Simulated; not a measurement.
**SnAs: relaxing cell and atoms and elastic constants**

Aim: for SnAs, 2 runs in a chain (relaxing cell and atoms and elastic constants).

The COD entry's cell or inner coordinates are ideal or old and differ from later refinements, so a difference from it is no clean test against experiment.

Computed with an electronic-structure code (DFT LDA, scalar-relativistic, plane waves, PAW, unless a step's input says otherwise).

**Experimental background.**

From “SnAs: a 4K weak type-II superconductor with non-trivial band topology”, 2021, arxiv:2109.10527, for a powder of SnAs: lattice constant a 5.721 ± 0.001 Å.

How close the calculation comes is told below.

## Step 1: Starting point

Symmetry: Fm-3m, No. 225, cubic system. The conventional cell has a = 5.681 Å, b = 5.681 Å, c = 5.681 Å, α = 90.00°, β = 90.00°, γ = 90.00°. Around Sn (site symmetry m-3m) lie 6 As at 2.84 Å. As (site symmetry m-3m) is surrounded by 6 Sn at 2.84 Å.

Coordinates:

```cif
data_structure
_symmetry_space_group_name_H-M 'P 1'
_symmetry_Int_Tables_number 1
_cell_length_a 4.0171
_cell_length_b 4.0171
_cell_length_c 4.0171
_cell_angle_alpha 60.000
_cell_angle_beta 60.000
_cell_angle_gamma 60.000
_cell_volume 45.84
loop_
_atom_site_label
_atom_site_type_symbol
_atom_site_fract_x
_atom_site_fract_y
_atom_site_fract_z
_atom_site_occupancy
Sn1 Sn 0.00000 0.00000 0.00000 1
As1 As 0.50000 0.50000 0.50000 1
```

The structure rests on an entry of the Crystallography Open Database; cell or positions may have been set otherwise for this series.

## Step 2: Relaxing cell and atoms: SnAs, no spin

Input file input.yaml:

```yaml
crystal:
  lattice:
    - [0.0, 2.8405, 2.8405]
    - [2.8405, 0.0, 2.8405]
    - [2.8405, 2.8405, 0.0]
  atoms:
    - { symbol: Sn, position: [0.0, 0.0, 0.0] }
    - { symbol: As, position: [0.5, 0.5, 0.5] }
scf:
  occupations: { method: gaussian, width: 0.1 }
output:
  forces: true
  stress: true
  eigenvalues: true
  write_density: true
  write_potential: true
  elf: true
  volumetric_format: npy
kpoints:
  mp_grid: { grid: [28, 28, 28] }
hamiltonian:
  xc: lda
relax:
  f_tol: 0.003
  max_steps: 60
  cell: { stress_tol: 0.02 }
```

Launch:

```
dft run input.yaml --threads 8 --pin off --max-ram 24576MiB --backend cpu --events-out ev --progress --plain --runs-dir out
```

The program printed (excerpt; [...] marks lines left out):

```text
Warning: RAYON_NUM_THREADS=8 ignored (pool sized by the plan → 8); use --threads N
[...]
Pseudopotentials: kind: paw
Pseudopotential: Sn, paw, valence charge 14, recommended cutoff 420 eV (normal), Sn.paw
Pseudopotential: As, paw, valence charge 15, recommended cutoff 420 eV (normal), As.paw
Functional definition: SPW92
[...]
Crystal: 2 atoms, lattice volume = 45.837 Å³
Basis set: ecut = 420 eV, 893 PW (Γ)
Bands: 19, of which v1, the nominal top of the filled ones, is band 15 counted from 1 (14 counted from 0)
Symmetry: 48 space group operations
Space group: Fm-3m (ITA 225), of the structure as read, at distance tolerance 3.6e-5 Å
k-points: 624 of 21952
[...]
SCF iter   1: F=—  HF=-10653.391308 eV  |F-HF|=—  |Δ(HF+E_count)|=         —  Δρ=5.98e-3  dr2=8.49e-3  ethr=1.77e-3  ⟨swp⟩=5.5  Hψ=56927  notcnv=0
[...]
relax step   1: F+E_penalty+E_count = -10653.38608217 eV  Δ(F+E_penalty+E_count) = +0.000e0 eV  max|allowed force component| = 9.039e-30 eV/Å  Δτ_max = 0.0000 Å  P = -0.453 GPa  Ω = 45.837 Å³  (7 SCF iters, dr2 threshold 1.00e-7 eV, accepted)
[...]
relax step   3: F+E_penalty+E_count = -10653.38653636 eV  Δ(F+E_penalty+E_count) = -4.542e-4 eV  max|allowed force component| = 6.212e-30 eV/Å  Δτ_max = 0.0000 Å  P = -0.005 GPa  Ω = 45.568 Å³  energy of the carried Pulay correction = +6.710e-5 eV  (8 SCF iters, accepted)
[...]
relax step   4: F+E_penalty+E_count = -10653.38646999 eV  Δ(F+E_penalty+E_count) = +6.637e-5 eV  max|allowed force component| = 4.667e-30 eV/Å  Δτ_max = 0.0000 Å  P = -0.005 GPa  Ω = 45.568 Å³  stress off target by 4.91e-3 GPa  SCF on the basis re-selected at this cell (its energy is not [...]
SCF converged after 5 iterations
Free energy (F): -10653.386470 eV
[...]
E sigma→0 (E₀):  -10653.384633 eV
Entropy (-TS):   -0.003673 eV (-1.837 meV/atom)
Fermi energy:    11.207349 eV
[...]
--- Forces (eV/Å), atoms counted from 1 ---
  atom   1  Sn     0.00000000    -0.00000000     0.00000000
  atom   2  As    -0.00000000    -0.00000000    -0.00000000
[...]
--- Stress (GPa, compression-positive) ---
       -0.004911      -0.000000      -0.000000
       -0.000000      -0.004911      -0.000000
       -0.000000      -0.000000      -0.004911
  P = ⅓ Tr σ = -0.0049 GPa (-0.049 kbar)
--- Band table (eV; the first three rows and the last of 624) ---
  k-point 0: bands = ["-24.4347", "-24.4347", "-24.4272", "-24.4272", "-24.4272", "-10.2542", "-10.2542", "-10.2412", "-10.2412", "-10.2412", "-2.2184", "8.5649", "10.0862", "10.0862", "10.0862", "16.7465", "16.7465", "16.7465", "17.3250"]
[...]
--- Relaxed structure (3 steps of the walk, 2 accepted, 1 SCFs on fresh bases) ---
  F+E_penalty+E_count = -10653.38646999 eV   max|allowed force component| = 4.667e-30 eV/Å   (the final SCF, on the basis selected at the relaxed cell)
  cell:  # Å, volume = 45.5676 Å³
    - [-4.076297626316471e-34, 2.834927454920116, 2.834927454920116]
    - [2.834927454920116, -8.152595252632945e-34, 2.834927454920116]
    - [2.834927454920116, 2.834927454920116, 1.4267041692107653e-33]
  atoms:
    - { symbol: Sn, position: [-6.584131525465632e-48, 6.262954377881942e-48, 9.153548706135145e-48] }
    - { symbol: As, position: [0.5, 0.5, 0.5] }
```

Run time: 14 s. Hardware: 8 threads of AMD EPYC 7R13 (Zen 3), shared host; peak memory 0.85 GiB.

Relaxation path:

| step | energy from step 1 (eV/cell) | largest force component (eV/Å) | pressure (GPa) | volume (Å³) |
| --- | --- | --- | --- | --- |
| 1 | 0.0000 | 0.0000 | -0.45 | 45.84 |
| 2 | -0.0001 | 0.0000 | 0.47 | 45.29 |
| 3 | -0.0005 | 0.0000 | -0.01 | 45.57 |
| 4 | -0.0004 | 0.0000 | 0.00 | 45.57 |

Step 1 is the start. Step 4 repeats the geometry before it on a plane-wave basis chosen anew for that cell, so its energy need not be comparable with the rows above. Step 2 was tried and not accepted.

Lengths and angles in the start's conventional setting:

|  | before | after | change |
| --- | --- | --- | --- |
| a (Å) | 5.681 | 5.670 | -0.2 % |
| b (Å) | 5.681 | 5.670 | -0.2 % |
| c (Å) | 5.681 | 5.670 | -0.2 % |
| volume (Å³/atom) | 22.92 | 22.78 | -0.6 % |
| shortest distance (Å) | 2.841 | 2.835 | -0.2 % |
| space group (0.01 Å) | Fm-3m | Fm-3m | same |

The run keeps the 48 symmetry operations of the start, so it could not have lowered the symmetry.

Axes a, b and c in the maps are those of this run's conventional cell (a, b, c = 5.670, 5.670, 5.670 Å).

Density in a lattice plane of the grid's cell (edges 5.67 and 5.67 Å, at 0.000 of the third edge), which holds Sn and As.

Ten even steps from '0' (0.09 e/Å³) to '9' (29.66 e/Å³):
```
321000000014641000000012
110000000000100000000001
000000000000000000000000
000000000000000000000000
000000000000000000000000
000000000000000000000000
000000000000000000000000
100000000001110000000000
641000000012321000000014
972000000024542000000027
641000000012321000000014
100000000001110000000000
000000000000000000000000
000000000000000000000000
000000000000000000000000
000000000000000000000000
000000000000000000000000
110000000000100000000001
321000000014641000000012
542000000027972000000024
```
Columns run along the first of these edges and rows up along the second, over one cell in 24 and 20 even steps from the bottom left corner. Atoms in the plane (fractional): Sn at (0.00, 0.00), Sn at (0.50, 0.50), As at (0.00, 0.50), As at (0.50, 1.00).

ELF in the same plane.

Values, 12 rows by 12 columns:
```
0.07 0.21 0.32 0.45 0.64 0.57 0.37 0.57 0.64 0.45 0.32 0.21
0.32 0.32 0.30 0.24 0.49 0.64 0.68 0.64 0.49 0.24 0.30 0.32
0.52 0.45 0.24 0.12 0.24 0.45 0.52 0.45 0.24 0.12 0.24 0.45
0.68 0.64 0.49 0.24 0.30 0.32 0.32 0.32 0.30 0.24 0.49 0.64
0.37 0.57 0.64 0.45 0.32 0.21 0.07 0.21 0.32 0.45 0.64 0.57
0.32 0.37 0.68 0.52 0.32 0.07 0.00 0.07 0.32 0.52 0.68 0.37
0.37 0.57 0.64 0.45 0.32 0.21 0.07 0.21 0.32 0.45 0.64 0.57
0.68 0.64 0.49 0.24 0.30 0.32 0.32 0.32 0.30 0.24 0.49 0.64
0.52 0.45 0.24 0.12 0.24 0.45 0.52 0.45 0.24 0.12 0.24 0.45
0.32 0.32 0.30 0.24 0.49 0.64 0.68 0.64 0.49 0.24 0.30 0.32
0.07 0.21 0.32 0.45 0.64 0.57 0.37 0.57 0.64 0.45 0.32 0.21
0.00 0.07 0.32 0.52 0.68 0.37 0.32 0.37 0.68 0.52 0.32 0.07
```
Columns run along the first of these edges and rows up along the second, over one cell in 12 and 12 even steps from the bottom left corner. Atoms in the plane (fractional): Sn at (0.00, 0.00), Sn at (0.50, 0.50), As at (0.00, 0.50), As at (0.50, 1.00).

Both are smooth fields of the valence electrons: close to the nuclei they are not physical.

Outside the cores ELF peaks at 0.68 in the shell around As, 0.9 Å from As.

## Step 3: Elastic constants

It takes the final geometry of step 2.

Input file input.yaml:

```yaml
crystal:
  lattice:
    - [0.0, 2.8349274549, 2.8349274549]
    - [2.8349274549, 0.0, 2.8349274549]
    - [2.8349274549, 2.8349274549, 0.0]
  atoms:
    - { symbol: Sn, position: [0.0, 0.0, 0.0] }
    - { symbol: As, position: [0.5, 0.5, 0.5] }
scf:
  occupations: { method: gaussian, width: 0.1 }
output:
  eigenvalues: true
kpoints:
  mp_grid: { grid: [28, 28, 28] }
hamiltonian:
  xc: lda
elastic:
  mode: relaxed_ion
  amplitude: 0.005
  stencil: two_point
```

Launch:

```
dft run input.yaml --threads 8 --pin off --max-ram 24576MiB --backend cpu --events-out ev --progress --plain --runs-dir out
```

The program printed (excerpt; [...] marks lines left out):

```text
Warning: RAYON_NUM_THREADS=8 ignored (pool sized by the plan → 8); use --threads N
[...]
[... 4 set-up lines as earlier in the session ...]
[...]
Crystal: 2 atoms, lattice volume = 45.568 Å³
Basis set: ecut = 420 eV, 893 PW (Γ)
Bands: 19, of which v1, the nominal top of the filled ones, is band 15 counted from 1 (14 counted from 0)
[... 2 set-up lines as earlier in the session ...]
k-points: 624 of 21952
[...]
SCF iter   1: F=—  HF=-10653.391674 eV  |F-HF|=—  |Δ(HF+E_count)|=         —  Δρ=6.01e-3  dr2=8.42e-3  ethr=1.77e-3  ⟨swp⟩=5.4  Hψ=56787  notcnv=0
[...]
  moduli (Voigt/Reuss/Hill, GPa): K = 77.17/77.17/77.17   G = 43.42/35.57/39.50   E = 101.23   ν = 0.281
  mechanically stable: yes (min eigenvalue of sym C = 26.98 GPa)
  strain η (Voigt 11):  stress-route row diagonal C_11 = 167.95 GPa, energy-path curvature d²(F+E_count+ΔE)/dδ²/Ω₀ = 167.81 GPa
         δ    σ_11 (GPa)             F (eV)   n_scf  n_hpsi   n_pw
    -5.000e-3      -0.8605      -10653.3858674       9  640664    907   relax 0 steps, max|allowed force component| 1.38e-30 eV/Å
     5.000e-3       0.8190      -10653.3858780       7  525953    922   relax 0 steps, max|allowed force component| 1.68e-30 eV/Å
  strain η (Voigt 23):  stress-route row diagonal C_44 = 26.98 GPa, energy-path curvature d²(F+E_count+ΔE)/dδ²/Ω₀ = 26.97 GPa
         δ    σ_23 (GPa)             F (eV)   n_scf  n_hpsi   n_pw
    -5.000e-3      -0.1349      -10653.3863733       9  1275257    911   relax 0 steps, max|allowed force component| 0.00e0 eV/Å
     5.000e-3       0.1349      -10653.3863734       6  950897    911   relax 0 steps, max|allowed force component| 1.34e-29 eV/Å
```

It took 53 s on 8 threads of AMD EPYC 7R13 (Zen 3), shared host; peak memory 2.4 GiB.

Derived from the tensor and the density, 7.056 g/cm³, with v_l = √((B+4G/3)/ρ), v_t = √(G/ρ), v_m = [(2/v_t³+1/v_l³)/3]^(−1/3) and Θ = (ħ/k_B)·v_m·(6π²n/V)^(1/3):

| quantity | value |
| --- | --- |
| bulk modulus B | 77.2 GPa |
| shear modulus G | 39.5 GPa |
| B/G | 1.95 |
| universal anisotropy index | 1.10 |
| sound speeds v_l, v_t | 4290, 2366 m/s |
| Debye temperature Θ | 277 K |

Young's modulus by Cartesian direction:

```csv
direction,E (GPa)
"(1, 0, 0)",158
"(0, 1, 0)",158
"(0, 0, 1)",158
"(1, 1, 0)",84
"(1, 0, 1)",84
"(0, 1, 1)",84
"(1, 1, 1)",72
```

## Step 4: Results

| step | volume (Å³/atom) | pressure (GPa) | energy (eV) | gap on the mesh (eV) | time |
| --- | --- | --- | --- | --- | --- |
| 2 | 22.78 | 0.0 | -10653.385 | 0.00 | 14 s |

```
                           quantity                                                                      value
relaxed cell, step 2 (conventional)  a = 5.670 Å, b = 5.670 Å, c = 5.670 Å, α = 90.00°, β = 90.00°, γ = 90.00°
        C11, C12, C44 (relaxed-ion)                                                            168, 32, 27 GPa
       B, G, E (Hill) (relaxed-ion)                                                            77, 39, 101 GPa
        Poisson ratio (relaxed-ion)                                                                       0.28
                  Debye temperature                                                                      277 K
```

The tensor is positive definite (least eigenvalue 27 GPa), so the crystal resists every homogeneous strain. By Pugh's rule of thumb B/G = 1.95 (over 1.75) points to a ductile solid; Young's modulus ranges from about 72 to 158 GPa with direction. Against the measured lattice constant a of SnAs, 5.721 Å (powder; “SnAs: a 4K weak type-II superconductor with non-trivial band topology”, 2021, arxiv:2109.10527), the calculated 5.670 Å is off by -0.9 %. 3 values of this kind are on record (5.721 to 5.72513 Å); this one was drawn at random among those near their median, those with a stated uncertainty first. That is the cell relaxed with LDA, without thermal expansion or zero-point motion.
